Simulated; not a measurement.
# Mn: one candidate structure, part 2 of 3

Aim: relax Mn from this start, structure listed in a database for this formula (P6_3/mmc, No. 194), and see where it ends.

DFT r2SCAN, scalar-relativistic, plane waves, PAW. The steps go on from the part before.

## 3. Rough relaxation on the coarse mesh

The input, input.yaml:

```yaml
crystal:
  lattice:
    - [2.4836457705, 0.0, 0.0]
    - [-1.2418228852, 2.1509003313, 0.0]
    - [0.0, 0.0, 4.026195]
  atoms:
    - { symbol: Mn, position: [0.66666667, 0.33333333, 0.75], spin: 0.2 }
    - { symbol: Mn, position: [0.33333333, 0.66666667, 0.25], spin: 0.2 }
basis:
  ecutwfc: 500
kpoints:
  mp_grid: { grid: [9, 9, 4] }
hamiltonian:
  xc: r2scan
scf:
  occupations: { method: gaussian, width: 0.1 }
  lower_state_search: "off"
output:
  forces: true
  stress: true
  eigenvalues: true
  populations: true
magnetization:
  spin_polarized: true
relax:
  adjacent_minimum: "off"
  f_tol: 0.04
  max_steps: 70
  cell: { stress_tol: 0.4 }
```

The log of the run:

```text
Warning: RAYON_NUM_THREADS=1 ignored (pool sized by the plan → 1); use --threads N
Engine: dft, x86_64-unknown-linux-gnu
Pseudopotentials: kind: paw
Pseudopotential: Mn, paw, valence charge 15, recommended cutoff 500 eV (meta_gga), Mn.paw
Functional definition: r2SCAN
  parameter k0 = 0.174
  parameter k1 = 0.065
  parameter a1 = 4.9479
  exchange = r2scan_x(k0 = k0, k1 = k1, a1 = a1)
  correlation = r2scan_c
Crystal: 2 atoms, lattice volume = 21.508 Å³
Basis set: ecut = 500 eV, 549 PW (Γ), exchange–correlation on 80×80×120 points (64 copies of the dense FFT grid, shifted against one another)
Bands: 20, of which v1, the nominal top of the filled ones, is band 15 counted from 1 (14 counted from 0)
Symmetry: 24 space group operations
Space group: P63/mmc (ITA 194), of the structure as read, at distance tolerance 2.8e-5 Å
Magnetic group: BNS 194.263 (UNI 1493), of the structure as read, at distance tolerance 2.8e-5 Å
k-points: 36 of 324
Non-local potential: Mn, projectors of the file, l = 0: 3, l = 1: 2, l = 2: 3, l = 3: 1
PAW form: soft (Blöchl's): semilocal exchange-correlation on the pseudo side does not see the compensation charge
PAW frozen core: Mn, regenerated for the run's functional (the file was generated under x = pbe(κ = 0.804, μ = 0.2195149727645171), c = pbe(β = 0.06672455060314922))
PAW one-centre angular grid: Mn, 590 points (default); XC on 160 Gauss nodes
Initial density: superposition of atomic densities (chi_scale 0.1, normalization cell)
Starting moments: Σ|m| = 0.4 μB on 2 of 2 sites
Initial wavefunctions: pseudopotential atomic-orbital guess
Functional: x = r2scan, c = r2scan; τ floored in thin density (d = 2e-4 eV/Å³)
SCF iter   1: F=-7805.237948 eV  HF=-7807.515210 eV  |F-HF|=2.28e0  |Δ(HF+E_count)|=         —  Δρ=7.48e-2 (↑7.48e-2 ↓6.20e-2)  dr2=2.80e0  dr2_τ=1.94e-2  dr2_m=1.13e-2  M=0.251 μB ∫|m|=0.252 μB  β_m=0.30  ethr=3.10e-3  ⟨swp⟩=3.4  Hψ=5523  notcnv=0
preconditioner: auto → none  [metal: Δε(μ)=0.048 eV  Ē_g=5.086 eV  σ=0.100 eV  W_gap=0.26  n_scr=2 (ndim 8)  ℏωp=30.0 eV  f_vac=0.000  D(μ)=2.32/eV (n_scr^D=34)  sad-step TF]
SCF iter   2: F=-7806.663056 eV  HF=-7806.963420 eV  |F-HF|=3.00e-1  |Δ(HF+E_count)|=   5.52e-1  Δρ=3.06e-2 (↑3.06e-2 ↓2.34e-2)  dr2=4.84e-1  dr2_τ=1.38e-2  dr2_m=4.84e-3  M=0.251 μB ∫|m|=0.255 μB  β_m=0.30  ethr=3.10e-3  ⟨swp⟩=2.9  Hψ=3299  notcnv=0  defer=33  κ⁻¹=1.0e0(r=1)
SCF iter   3: F=-7806.893730 eV  HF=-7806.884908 eV  |F-HF|=8.82e-3  |Δ(HF+E_count)|=   7.85e-2  Δρ=7.83e-3 (↑7.68e-3 ↓7.83e-3)  dr2=2.40e-2  dr2_τ=1.50e-3  dr2_m=1.38e-3  M=0.271 μB ∫|m|=0.274 μB  β_m=0.30  ethr=1.61e-3  ⟨swp⟩=2.1  Hψ=2485  notcnv=0  defer=33  κ⁻¹=1.8e-3(r=2)
SCF iter   4: F=-7806.900947 eV  HF=-7806.909180 eV  |F-HF|=8.23e-3  |Δ(HF+E_count)|=   2.43e-2  Δρ=7.44e-3 (↑5.22e-3 ↓7.44e-3)  dr2=2.12e-2  dr2_τ=1.18e-4  dr2_m=5.88e-4  M=0.276 μB ∫|m|=0.279 μB  β_m=1.00  ethr=7.99e-5  ⟨swp⟩=2.1  Hψ=3409  notcnv=0  defer=33  κ⁻¹=1.3e-5(r=3)
SCF iter   5: F=-7806.908707 eV  HF=-7806.907437 eV  |F-HF|=1.27e-3  |Δ(HF+E_count)|=   1.74e-3  Δρ=1.93e-3 (↑1.93e-3 ↓1.84e-3)  dr2=1.79e-3  dr2_τ=8.61e-5  dr2_m=4.57e-5  M=0.272 μB ∫|m|=0.280 μB  β_m=1.00  ethr=7.07e-5  ⟨swp⟩=2.1  Hψ=2459  notcnv=0  defer=33  κ⁻¹=7.7e-7(r=4)
SCF iter   6: F=-7806.908694 eV  HF=-7806.908820 eV  |F-HF|=1.26e-4  |Δ(HF+E_count)|=   1.38e-3  Δρ=1.19e-3 (↑1.19e-3 ↓9.13e-4)  dr2=6.00e-4  dr2_τ=3.65e-6  dr2_m=2.07e-5  M=0.274 μB ∫|m|=0.284 μB  β_m=1.00  ethr=5.95e-6  ⟨swp⟩=2.4  Hψ=2823  notcnv=0  defer=33  κ⁻¹=9.8e-8(r=5)
SCF iter   7: F=-7806.909009 eV  HF=-7806.908887 eV  |F-HF|=1.22e-4  |Δ(HF+E_count)|=   6.65e-5  Δρ=8.36e-4 (↑8.36e-4 ↓6.41e-4)  dr2=2.92e-4  dr2_τ=4.75e-6  dr2_m=1.11e-5  M=0.277 μB ∫|m|=0.287 μB  β_m=1.00  ethr=2.00e-6  ⟨swp⟩=1.4  Hψ=1792  notcnv=0  defer=33  κ⁻¹=5.7e-8(r=6)
SCF iter   8: F=-7806.909244 eV  HF=-7806.908971 eV  |F-HF|=2.73e-4  |Δ(HF+E_count)|=   8.46e-5  Δρ=2.39e-4 (↑1.58e-4 ↓2.39e-4)  dr2=2.96e-6  dr2_τ=6.94e-7  dr2_m=6.95e-6  M=0.279 μB ∫|m|=0.290 μB  β_m=1.00  ethr=9.73e-7  ⟨swp⟩=2.1  Hψ=2268  notcnv=0  defer=33  κ⁻¹=3.6e-9(r=7)
SCF iter   9: F=-7806.909310 eV  HF=-7806.909097 eV  |F-HF|=2.12e-4  |Δ(HF+E_count)|=   1.26e-4  Δρ=2.06e-4 (↑2.06e-4 ↓1.77e-4)  dr2=2.77e-7  dr2_τ=1.33e-7  dr2_m=7.18e-6  M=0.281 μB ∫|m|=0.293 μB  β_m=1.00  ethr=9.87e-9  ⟨swp⟩=2.3  Hψ=2509  notcnv=0  defer=33  κ⁻¹=5.9e-10(r=8)
SCF iter  10: F=-7806.909357 eV  HF=-7806.909191 eV  |F-HF|=1.66e-4  |Δ(HF+E_count)|=   9.34e-5  Δρ=2.38e-4 (↑2.38e-4 ↓1.43e-4)  dr2=2.39e-6  dr2_τ=1.32e-7  dr2_m=6.78e-6  M=0.284 μB ∫|m|=0.296 μB  β_m=1.00  ethr=3.33e-10  ⟨swp⟩=8.2  Hψ=7513  notcnv=0  κ⁻¹=1.3e-10(r=8)
SCF iter  11: F=-7806.909397 eV  HF=-7806.909262 eV  |F-HF|=1.36e-4  |Δ(HF+E_count)|=   7.10e-5  Δρ=1.99e-4 (↑1.99e-4 ↓1.63e-4)  dr2=2.76e-7  dr2_τ=1.19e-7  dr2_m=6.45e-6  M=0.287 μB ∫|m|=0.299 μB  β_m=1.00  ethr=9.24e-10  ⟨swp⟩=2.9  Hψ=2763  notcnv=0  κ⁻¹=4.5e-10(r=8)
SCF iter  12: F=-7806.909429 eV  HF=-7806.909319 eV  |F-HF|=1.11e-4  |Δ(HF+E_count)|=   5.71e-5  Δρ=1.93e-4 (↑1.93e-4 ↓1.66e-4)  dr2=1.47e-7  dr2_τ=1.03e-7  dr2_m=6.35e-6  M=0.290 μB ∫|m|=0.302 μB  β_m=1.00  ethr=3.33e-10  ⟨swp⟩=6.7  Hψ=7128  notcnv=0  κ⁻¹=9.4e-10(r=8)
SCF iter  13: F=-7806.909456 eV  HF=-7806.909364 eV  |F-HF|=9.23e-5  |Δ(HF+E_count)|=   4.54e-5  Δρ=1.78e-4 (↑1.78e-4 ↓1.77e-4)  dr2=6.74e-10  dr2_τ=9.58e-8  dr2_m=6.19e-6  M=0.292 μB ∫|m|=0.305 μB  β_m=1.00  ethr=3.33e-10  ⟨swp⟩=6.1  Hψ=6918  notcnv=0  κ⁻¹=1.4e-7(r=8)
SCF iter  14: F=-7806.909479 eV  HF=-7806.909401 eV  |F-HF|=7.85e-5  |Δ(HF+E_count)|=   3.67e-5  Δρ=1.83e-4 (↑1.83e-4 ↓1.69e-4)  dr2=2.42e-8  dr2_τ=9.10e-8  dr2_m=6.12e-6  M=0.295 μB ∫|m|=0.308 μB  β_m=1.00  ethr=2.25e-12  ⟨swp⟩=6.0  Hψ=6816  notcnv=0  κ⁻¹=5.9e-8(r=8)
SCF iter  15: F=-7806.909499 eV  HF=-7806.909431 eV  |F-HF|=6.80e-5  |Δ(HF+E_count)|=   3.02e-5  Δρ=1.95e-4 (↑1.95e-4 ↓1.55e-4)  dr2=2.09e-7  dr2_τ=8.81e-8  dr2_m=5.98e-6  M=0.298 μB ∫|m|=0.310 μB  β_m=1.00  ethr=2.25e-12  ⟨swp⟩=5.9  Hψ=6697  notcnv=0  κ⁻¹=3.2e-9(r=8)
SCF iter  16: F=-7806.909517 eV  HF=-7806.909456 eV  |F-HF|=6.01e-5  |Δ(HF+E_count)|=   2.53e-5  Δρ=1.86e-4 (↑1.86e-4 ↓1.57e-4)  dr2=1.13e-7  dr2_τ=8.28e-8  dr2_m=5.75e-6  M=0.300 μB ∫|m|=0.313 μB  β_m=1.00  ethr=2.25e-12  ⟨swp⟩=3.8  Hψ=3947  notcnv=0  κ⁻¹=1.1e-7(r=8)
SCF iter  17: F=-7806.909532 eV  HF=-7806.909478 eV  |F-HF|=5.38e-5  |Δ(HF+E_count)|=   2.16e-5  Δρ=1.83e-4 (↑1.83e-4 ↓1.53e-4)  dr2=1.38e-7  dr2_τ=7.84e-8  dr2_m=5.54e-6  M=0.303 μB ∫|m|=0.316 μB  β_m=1.00  ethr=2.25e-12  ⟨swp⟩=5.7  Hψ=6399  notcnv=0  κ⁻¹=7.6e-7(r=8)
SCF iter  18: F=-7806.909545 eV  HF=-7806.909497 eV  |F-HF|=4.86e-5  |Δ(HF+E_count)|=   1.88e-5  Δρ=1.83e-4 (↑1.83e-4 ↓1.46e-4)  dr2=2.06e-7  dr2_τ=7.46e-8  dr2_m=5.31e-6  M=0.306 μB ∫|m|=0.319 μB  β_m=1.00  ethr=2.25e-12  ⟨swp⟩=3.9  Hψ=3911  notcnv=0  κ⁻¹=1.0e-6(r=8)
SCF iter  19: F=-7806.909558 eV  HF=-7806.909513 eV  |F-HF|=4.44e-5  |Δ(HF+E_count)|=   1.65e-5  Δρ=1.78e-4 (↑1.78e-4 ↓1.43e-4)  dr2=1.91e-7  dr2_τ=7.01e-8  dr2_m=5.04e-6  M=0.308 μB ∫|m|=0.322 μB  β_m=1.00  ethr=2.25e-12  ⟨swp⟩=3.9  Hψ=3882  notcnv=0  κ⁻¹=5.2e-6(r=8)
SCF iter  20: F=-7806.909569 eV  HF=-7806.909528 eV  |F-HF|=4.06e-5  |Δ(HF+E_count)|=   1.47e-5  Δρ=1.82e-4 (↑1.82e-4 ↓1.33e-4)  dr2=3.90e-7  dr2_τ=6.80e-8  dr2_m=4.80e-6  M=0.311 μB ∫|m|=0.324 μB  β_m=1.00  ethr=2.25e-12  ⟨swp⟩=3.8  Hψ=3846  notcnv=0  κ⁻¹=3.4e-6(r=8)
SCF iter  21: F=-7806.909579 eV  HF=-7806.909541 eV  |F-HF|=3.74e-5  |Δ(HF+E_count)|=   1.32e-5  Δρ=1.83e-4 (↑1.83e-4 ↓1.26e-4)  dr2=5.65e-7  dr2_τ=6.63e-8  dr2_m=4.54e-6  M=0.313 μB ∫|m|=0.327 μB  β_m=1.00  ethr=2.25e-12  ⟨swp⟩=3.8  Hψ=3834  notcnv=0  κ⁻¹=1.6e-6(r=8)
SCF iter  22: F=-7806.909588 eV  HF=-7806.909553 eV  |F-HF|=3.44e-5  |Δ(HF+E_count)|=   1.20e-5  Δρ=1.83e-4 (↑1.83e-4 ↓1.19e-4)  dr2=7.49e-7  dr2_τ=6.48e-8  dr2_m=4.27e-6  M=0.315 μB ∫|m|=0.329 μB  β_m=1.00  ethr=2.25e-12  ⟨swp⟩=3.8  Hψ=3841  notcnv=0  κ⁻¹=9.0e-8(r=8)
SCF iter  23: F=-7806.909596 eV  HF=-7806.909564 eV  |F-HF|=3.18e-5  |Δ(HF+E_count)|=   1.09e-5  Δρ=1.80e-4 (↑1.80e-4 ↓1.14e-4)  dr2=8.07e-7  dr2_τ=6.21e-8  dr2_m=4.00e-6  M=0.317 μB ∫|m|=0.331 μB  β_m=1.00  ethr=2.25e-12  ⟨swp⟩=3.8  Hψ=3755  notcnv=0  κ⁻¹=2.2e-7(r=8)
SCF iter  24: F=-7806.909603 eV  HF=-7806.909574 eV  |F-HF|=2.89e-5  |Δ(HF+E_count)|=   1.00e-5  Δρ=1.97e-4 (↑1.97e-4 ↓1.03e-4)  dr2=1.84e-6  dr2_τ=7.09e-8  dr2_m=3.79e-6  M=0.319 μB ∫|m|=0.334 μB  β_m=1.00  ethr=2.25e-12  ⟨swp⟩=3.8  Hψ=3829  notcnv=0  κ⁻¹=6.5e-8(r=8)
SCF iter  25: F=-7806.909610 eV  HF=-7806.909583 eV  |F-HF|=2.70e-5  |Δ(HF+E_count)|=   9.03e-6  Δρ=1.81e-4 (↑1.81e-4 ↓1.02e-4)  dr2=1.31e-6  dr2_τ=6.37e-8  dr2_m=3.49e-6  M=0.321 μB ∫|m|=0.336 μB  β_m=1.00  ethr=2.25e-12  ⟨swp⟩=3.7  Hψ=3798  notcnv=0  κ⁻¹=4.3e-8(r=8)
SCF iter  26: F=-7806.909616 eV  HF=-7806.909592 eV  |F-HF|=2.48e-5  |Δ(HF+E_count)|=   8.41e-6  Δρ=1.79e-4 (↑1.79e-4 ↓9.86e-5)  dr2=1.47e-6  dr2_τ=6.09e-8  dr2_m=3.26e-6  M=0.323 μB ∫|m|=0.338 μB  β_m=1.20  ethr=2.25e-12  ⟨swp⟩=3.9  Hψ=3822  notcnv=0
Mixer restart at iter 26: flushing history
spin-set hold released at iteration 26 (site moments' squared step at or under half its running peak, from the soft ceiling on): the magnetisation degrees of freedom join the quasi-Newton model from the next iteration; the mixer history was flushed
SCF iter  27: F=-7806.909623 eV  HF=-7806.909597 eV  |F-HF|=2.61e-5  |Δ(HF+E_count)|=   5.23e-6  Δρ=1.16e-4 (↑1.16e-4 ↓9.85e-5)  dr2=2.26e-7  dr2_τ=3.56e-8  dr2_m=1.99e-6  M=0.325 μB ∫|m|=0.340 μB  β_m=1.20  ethr=2.25e-12  ⟨swp⟩=3.7  Hψ=3851  notcnv=0  κ⁻¹=1.0e0(r=1)
SCF iter  28: F=-7806.909632 eV  HF=-7806.909610 eV  |F-HF|=2.24e-5  |Δ(HF+E_count)|=   1.31e-5  Δρ=1.09e-4 (↑1.09e-4 ↓9.39e-5)  dr2=9.60e-8  dr2_τ=2.61e-8  dr2_m=1.92e-6  M=0.329 μB ∫|m|=0.344 μB  β_m=1.20  ethr=2.25e-12  ⟨swp⟩=2.6  Hψ=6329  notcnv=0  κ⁻¹=5.1e-2(r=2)
SCF iter  29: F=-7806.909645 eV  HF=-7806.909627 eV  |F-HF|=1.77e-5  |Δ(HF+E_count)|=   1.74e-5  Δρ=8.99e-5 (↑8.99e-5 ↓8.12e-5)  dr2=2.65e-8  dr2_τ=1.74e-8  dr2_m=1.41e-6  M=0.334 μB ∫|m|=0.349 μB  β_m=1.20  ethr=2.25e-12  ⟨swp⟩=6.0  Hψ=6927  notcnv=0  κ⁻¹=1.7e-2(r=3)
SCF iter  30: F=-7806.909675 eV  HF=-7806.909671 eV  |F-HF|=4.87e-6  |Δ(HF+E_count)|=   4.33e-5  Δρ=5.07e-5 (↑5.07e-5 ↓4.22e-5)  dr2=2.09e-8  dr2_τ=5.91e-9  dr2_m=4.09e-7  M=0.352 μB ∫|m|=0.368 μB  β_m=1.20  ethr=2.25e-12  ⟨swp⟩=7.8  Hψ=7822  notcnv=0  κ⁻¹=2.9e-3(r=4)
SCF iter  31: F=-7806.909682 eV  HF=-7806.909680 eV  |F-HF|=1.87e-6  |Δ(HF+E_count)|=   9.71e-6  Δρ=2.70e-5 (↑2.70e-5 ↓1.93e-5)  dr2=3.02e-8  dr2_τ=1.93e-9  dr2_m=7.12e-8  M=0.362 μB ∫|m|=0.379 μB  β_m=1.20  ethr=2.25e-12  ⟨swp⟩=7.0  Hψ=7401  notcnv=0  κ⁻¹=2.6e-3(r=5)
SCF iter  32: F=-7806.909683 eV  HF=-7806.909682 eV  |F-HF|=8.59e-7  |Δ(HF+E_count)|=   1.59e-6  Δρ=2.19e-5 (↑1.88e-5 ↓2.19e-5)  dr2=7.03e-9  dr2_τ=1.13e-9  dr2_m=7.47e-8  M=0.363 μB ∫|m|=0.380 μB  β_m=1.20  ethr=2.25e-12  ⟨swp⟩=5.8  Hψ=6445  notcnv=0  κ⁻¹=1.3e-3(r=6)
SCF iter  33: F=-7806.909683 eV  HF=-7806.909683 eV  |F-HF|=4.55e-7  |Δ(HF+E_count)|=   8.91e-7  Δρ=6.01e-6 (↑6.01e-6 ↓2.02e-6)  dr2=9.21e-10  dr2_τ=7.65e-11  dr2_m=2.72e-9  M=0.369 μB ∫|m|=0.387 μB  β_m=1.20  ethr=2.25e-12  ⟨swp⟩=6.1  Hψ=7149  notcnv=0  κ⁻¹=5.1e-4(r=7)
iter 34 did not close the SCF: its close was put off for a magnetic moment that had not settled (scf_convergence_deferred on its scf_iter line)
SCF iter  34: F=-7806.909683 eV  HF=-7806.909683 eV  |F-HF|=2.01e-7  |Δ(HF+E_count)|=   4.58e-7  Δρ=3.20e-6 (↑3.20e-6 ↓2.62e-6)  dr2=2.88e-10  dr2_τ=4.77e-11  dr2_m=1.48e-9  M=0.369 μB ∫|m|=0.386 μB  β_m=1.20  ethr=2.25e-12  ⟨swp⟩=4.9  Hψ=5767  notcnv=0  κ⁻¹=8.8e-5(r=8)
iter 35 did not close the SCF: its close was put off for a magnetic moment that had not settled (scf_convergence_deferred on its scf_iter line)
SCF iter  35: F=-7806.909684 eV  HF=-7806.909684 eV  |F-HF|=2.95e-8  |Δ(HF+E_count)|=   3.20e-7  Δρ=2.27e-6 (↑1.19e-6 ↓2.27e-6)  dr2=1.79e-10  dr2_τ=1.34e-11  dr2_m=5.23e-10  M=0.367 μB ∫|m|=0.385 μB  β_m=1.20  ethr=1.00e-12  ⟨swp⟩=1.5  Hψ=5840  notcnv=0  κ⁻¹=3.3e-5(r=8)
iter 36 did not close the SCF: its close was put off for a magnetic moment that had not settled (scf_convergence_deferred on its scf_iter line)
SCF iter  36: F=-7806.909684 eV  HF=-7806.909684 eV  |F-HF|=2.09e-9  |Δ(HF+E_count)|=   4.19e-8  Δρ=2.29e-6 (↑1.01e-6 ↓2.29e-6)  dr2=1.63e-10  dr2_τ=9.84e-12  dr2_m=4.50e-10  M=0.368 μB ∫|m|=0.385 μB  β_m=1.20  ethr=1.00e-12  ⟨swp⟩=1.0  Hψ=5244  notcnv=0  κ⁻¹=3.2e-5(r=8)
SCF iter  37: F=-7806.909684 eV  HF=-7806.909684 eV  |F-HF|=7.09e-11  |Δ(HF+E_count)|=   7.36e-9  Δρ=2.42e-7 (↑2.42e-7 ↓2.33e-7)  dr2=4.74e-12  dr2_τ=1.79e-13  dr2_m=7.34e-12  M=0.367 μB ∫|m|=0.385 μB  ethr=1.00e-12  ⟨swp⟩=1.7  Hψ=4762  notcnv=0
SCF 1 converged in 37 iterations: F = -7806.909684 eV  dr2 = 4.74e-12
relax step   1: F+E_penalty+E_count = -7806.90968361 eV  Δ(F+E_penalty+E_count) = +0.000e0 eV  max|allowed force component| = 2.313e-18 eV/Å  Δτ_max = 0.0000 Å  P = -8.917 GPa  Ω = 21.508 Å³  (37 SCF iters, dr2 threshold 1.00e-7 eV, accepted)
[... 24 lines left out ...]
relax step   2: F+E_penalty+E_count = -7806.92702298 eV  Δ(F+E_penalty+E_count) = -1.734e-2 eV  max|allowed force component| = 1.012e-17 eV/Å  Δτ_max = 0.0000 Å  P = -2.908 GPa  Ω = 21.051 Å³  energy of the carried Pulay correction = +1.651e-4 eV  (14 SCF iters, dr2 threshold 2.00e-7 eV, accepted)
[... 29 lines left out ...]
relax step   4: F+E_penalty+E_count = -7806.92876314 eV  Δ(F+E_penalty+E_count) = +2.199e-4 eV  max|allowed force component| = 7.517e-18 eV/Å  Δτ_max = 0.0000 Å  P = +0.171 GPa  Ω = 20.836 Å³  stress off target by 1.85e-1 GPa  SCF on the basis re-selected at this cell (its energy is not comparable with the rows above)  (6 SCF iters)
[... 1 line left out ...]
SCF converged after 6 iterations
Stability not checked: this state was not tested for a lower state beside it, because the mixer in use, unlike msr1, does not test its closes by its own steps (another_mixer; see scf.mixing.algorithm and scf.lower_state_search)
Magnetization: 0.2831 μB (15.1416 up, 14.8584 down)
Absolute magnetization: 0.2963 μB (∫|ρ↑−ρ↓|, with the PAW one-centre terms)
Spin contamination: 0.0045 ħ² per cell (⟨S²⟩ above its minimum at these occupations)
Per-site moments (μB) at R_I (Å): [(0.1389508247919692, 1.009884919117112), (0.13895082479196932, 1.009884919117112)]
Free energy (F): -7806.928763 eV
Harris-Foulkes:  -7806.928763 eV  (|F-HF|=3.51e-10)
Internal energy: -7806.916412 eV  (E = F + TS)
E sigma→0 (E₀):  -7806.922587 eV
Entropy (-TS):   -0.012351 eV (-6.176 meV/atom)
Fermi energy:    20.810162 eV
--- Per-component energies (eV) ---
  E_band       = -333.121748
  E_kinetic    = 618.995745
  E_local      = -3055.285265  (includes V_loc(G=0)·N_el)
  E_nonlocal   = 473.706009
  E_hartree    = 1275.981569
  E_xc         = -224.520547
  E_vxc        = -331.262427  (∫ρ·V_xc dr)
  E_paw        = -2610.818285  (= ΣΔE_a)
  E_vpaw       = -614.129542  (= ΣTr[D̂ρ^β])
  E_aug_tail   = -0.000008  (compensation charges beyond the density's cutoff)
  E_vtau       = 22.890765  (kinetic-family band-sum trace: ∫τ·v_τ [+ j·A + Jᵃ·Aᵃ] dr)
  E_ewald      = -4284.409544
  E_core_change = -0.566086  (= ΣΔE_core)
  E_smearing   = -0.012351  (= −TS)
  E_closure    = 0.000000  (closes the sum)
  Σ components = -7806.928763   (vs F -7806.928763, Δ=0.00e0)
--- Forces (eV/Å), atoms counted from 1 ---
  atom   1  Mn     0.00000000     0.00000000     0.00000000
  atom   2  Mn    -0.00000000    -0.00000000     0.00000000
  max |Σ_I F_I| component: 1.16e-18 eV/Å
--- Stress (GPa, compression-positive) ---
        0.185436      -0.000000       0.000000
       -0.000000       0.185436       0.000000
        0.000000       0.000000       0.143114
  P = ⅓ Tr σ = 0.1713 GPa (1.713 kbar)
--- Band table (eV; the first three rows and the last of 72) ---
  k-point 0 ↑: bands = ["-61.5741", "-61.3889", "-29.3934", "-28.6233", "-28.6233", "-28.5091", "-28.5074", "-28.5074", "11.9181", "15.9543", "19.6885", "19.7201", "19.7201", "20.2193", "20.2193", "20.7672", "20.7672", "21.3199", "22.4272", "22.4272"]
  k-point 1 ↑: bands = ["-61.5472", "-61.4162", "-29.2675", "-28.6424", "-28.6064", "-28.6064", "-28.5244", "-28.5244", "12.6173", "15.7590", "19.4313", "19.5742", "19.5742", "19.9243", "19.9842", "19.9842", "21.2481", "21.2481", "22.3722", "22.3722"]
  k-point 2 ↑: bands = ["-61.4820", "-61.4820", "-28.9587", "-28.9587", "-28.5655", "-28.5655", "-28.5655", "-28.5655", "14.3801", "14.3801", "19.0556", "19.0556", "19.6319", "19.6319", "19.6319", "19.6319", "21.9795", "21.9795", "21.9795", "21.9795"]
  k-point 35 ↓: bands = ["-61.1440", "-61.1440", "-29.0029", "-29.0029", "-28.8196", "-28.8196", "-28.4585", "-28.4585", "17.8600", "17.8600", "17.8854", "17.8854", "19.0675", "19.0675", "20.9500", "20.9500", "22.6774", "22.6774", "29.1088", "29.1088"]
--- Relaxed structure (3 steps of the walk, 3 accepted, 1 SCFs on fresh bases) ---
  F+E_penalty+E_count = -7806.92876314 eV   max|allowed force component| = 7.517e-18 eV/Å   (the final SCF, on the basis selected at the relaxed cell)
  cell:  # Å, volume = 20.8364 Å³
    - [2.4548494733690913, -2.8532744010367305e-11, 0.0]
    - [-1.2274247366598354, 2.1259620064187503, 0.0]
    - [0.0, 0.0, 3.9924678964942424]
  atoms:
    - { symbol: Mn, position: [0.6666666666666667, 0.3333333333333334, 0.75] }
    - { symbol: Mn, position: [0.33333333333333326, 0.6666666666666666, 0.25] }
--- Löwdin populations: 2 sites ---
  site symbol       q [e]    m [muB]
     0     Mn     14.8365     0.1423
     1     Mn     14.8365     0.1423
  spilling = 0.010901 (of n_electrons = 30.000000)
```

It took 30 s on 1 thread of an x86-64 CPU, shared host; peak memory 0.42 GiB.

The steps of the relaxation:

```csv
step,E - E(step 1) (eV/cell),largest force component (eV/Å),pressure (GPa),volume (Å³)
1,0.0000,0.0000,-8.92,21.51
2,-0.0173,0.0000,-2.91,21.05
3,-0.0193,0.0000,0.18,20.84
4,-0.0191,0.0000,0.17,20.84
```

Step 1 is the start. Step 4 repeats the geometry before it on a plane-wave basis chosen anew for that cell, so its energy need not be comparable with the rows above.

|  | before | after | change |
| --- | --- | --- | --- |
| a (Å) | 2.484 | 2.455 | -1.2 % |
| b (Å) | 2.484 | 2.455 | -1.2 % |
| c (Å) | 4.026 | 3.992 | -0.8 % |
| volume (Å³/atom) | 10.75 | 10.42 | -3.1 % |
| shortest distance (Å) | 2.472 | 2.448 | -0.9 % |
| space group (0.01 Å) | P6_3/mmc | P6_3/mmc | same |

Forces and stress were held to the start's 24 operations: a distortion of lower symmetry was not tested.

Site by site:

| atom | moment in the atom's sphere (μB) | Löwdin electrons |
| --- | --- | --- |
| Mn1 | 0.14 | 14.84 |
| Mn2 | 0.14 | 14.84 |

The Löwdin counts miss 0.33 of the 30 electrons, which the atomic orbitals do not span, so they are no charges.

[end of part 2 of 3]
